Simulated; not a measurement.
# [CrO3Cl]- (CrClO₃−): inputs that go wrong

2 inputs were typed for [CrO3Cl]- (CrClO₃−). Each is run as it stands; the log then has to tell whether the result can be used.

Program: an electronic-structure code, Gaussian basis. Level of theory: the settings change from run to run. These are calculated values, not measurements.

### 1 The geometry

An earlier PBE0-D4/def2-SVPD relaxation fixed the geometry.

5 atoms, charge -1, spin multiplicity 1.

Atoms are counted from 1 here; the program's logs count them from 0.

Bond lengths: Cr1–O2 1.575 Å, Cr1–O3 1.575 Å, Cr1–O4 1.575 Å, Cr1–Cl5 2.242 Å. Angles: O2–Cr1–O3 111.3°, O2–Cr1–O4 111.3°, O2–Cr1–Cl5 107.5°, O3–Cr1–O4 111.3°, O3–Cr1–Cl5 107.5°, O4–Cr1–Cl5 107.5°.

### 2 Input 1

File in.yaml:

```yaml
crystal:
  periodic: [true, true, true]
  atoms:
    - {symbol: Cr, position_ang: [0.077299, 0.133266, 0.055566]}
    - {symbol: O, position_ang: [0.061669, 0.069999, 1.629158]}
    - {symbol: O, position_ang: [1.548711, 0.096237, -0.504804]}
    - {symbol: O, position_ang: [-0.706443, 1.392064, -0.475107]}
    - {symbol: Cl, position_ang: [-0.981237, -1.691556, -0.704793]}
basis:
  gaussian: {orbitals: pcseg-2}
total_charge: -1
hamiltonian: {xc: {name: PBE0}}
correlation: {method: rpa, electrons: outside_noble_gas}
scf: {lower_state_search: off}
```

On the command line:

```bash
> dft run in.yaml --threads 4 --pin off --events-out ev --progress --plain --max-ram 3916MiB
```

Output:

```text
Error: YAML parse error: error: line 2 column 3: crystal: missing field `lattice` (a structure is typed as `lattice` and `atoms`, a molecule's as `atoms` in Å alone, or read from a run's directory, `checkpoint`)
 --> <input>:2:3
  |
1 | crystal:
2 |   periodic: [true, true, true]
  |   ^ crystal: missing field `lattice` (a structure is typed as `lattice` and `atoms`, a molecule's as `atoms` in Å alone, or read from a run's directory, `checkpoint`)
3 |   atoms:
4 |     - {symbol: Cr, position_ang: [0.077299, 0.133266, 0.055566]}
  |
```

Wall time 0.05 s (4 threads of Arm Neoverse V1, shared host).

What is wrong: The program refused the input. The molecule is marked periodic without a cell. To mend it, set periodic to false, or give a lattice.

### 3 Input 2

File in.yaml:

```yaml
crystal:
  periodic: [false, false, false]
  atoms:
    - {symbol: Cr, position_ang: [0.216507, 0.108475, -0.041673]}
    - {symbol: O, position_ang: [0.100718, 0.131553, 1.582862]}
    - {symbol: O, position_ang: [1.420262, 0.038744, -0.588278]}
    - {symbol: O, position_ang: [-0.686786, 1.278629, -0.439851]}
    - {symbol: Cl, position_ang: [-0.895981, -1.617655, -0.695663]}
basis:
  gaussian: {orbitals: "6-31G*"}
total_charge: -1
magnetization: {spin_polarized: true, initial_magnetization: 4}
hamiltonian: {xc: {name: PBE0-DH}}
accuracy: high
scf: {omitted_lower_state_checks: [starts]}
```

Launched as before.

Output, cut to the lines that bear on the results:

```text
Functional definition: PBE0-DH
  name "PBE0-DH"
  cite "Brémond & Adamo, J. Chem. Phys. 135, 024106 (2011) doi:10.1063/1.3604569"
  cite "Perdew, Burke & Ernzerhof, Phys. Rev. Lett. 77, 3865 (1996) doi:10.1103/PhysRevLett.77.3865"
[...]
2062 factors; integrals over basis functions are off by at most 3.7e-9 eV
[...]
mean field -47053.22853333 eV, -1729.1742547760 hartree, gradient 9.5e-8 eV, S^2 6.013633; 0 other end points of the search recorded, 0 dependent functions left out
13 core orbitals not correlated: weight in the atoms' cores, before any rotation towards them, 1.000 or more for the frozen orbitals, at most 0.000 for the correlated occupied ones
reference -47053.22853560 eV, -1729.1742548594 hartree; 22, 18 occupied and 65, 69 virtual orbitals, 2062 factors
second order -34.63609146 eV of doubles, -0.00000000 eV of singles
Total energy: -47057.55804703 eV, -1729.3333614699 hartree
Checks for a lower state left out: starts
```

It took 18 s on 4 threads of Arm Neoverse V1, shared host; peak memory 0.71 GiB.

**Diagnosis.** It ended without an error, which proves nothing about the input. The spin is set far too high for this molecule. Its coordinates are also moved off the relaxed structure (shortest distance 1.32 Å, against 1.57 Å), and have to be restored too. It asks for 4 unpaired electrons; the ground state has 0. Its energy belongs to an excited spin state, not the ground state. To mend it, set initial_magnetization back to that of the ground state.

### 4 Summary

```tsv
input	level	ended	cause	time
1	RPA/pcseg-2	refused	the molecule is marked periodic without a cell	0.05 s
2	PBE0-DH/6-31G*	converged	the spin is set far too high for this molecule	18 s
```

1 refused, 1 converged. A refusal costs next to no computing time. The dangerous case is the input that converges on a wrong geometry, charge, spin, basis or grid: often only a look at the input shows it.
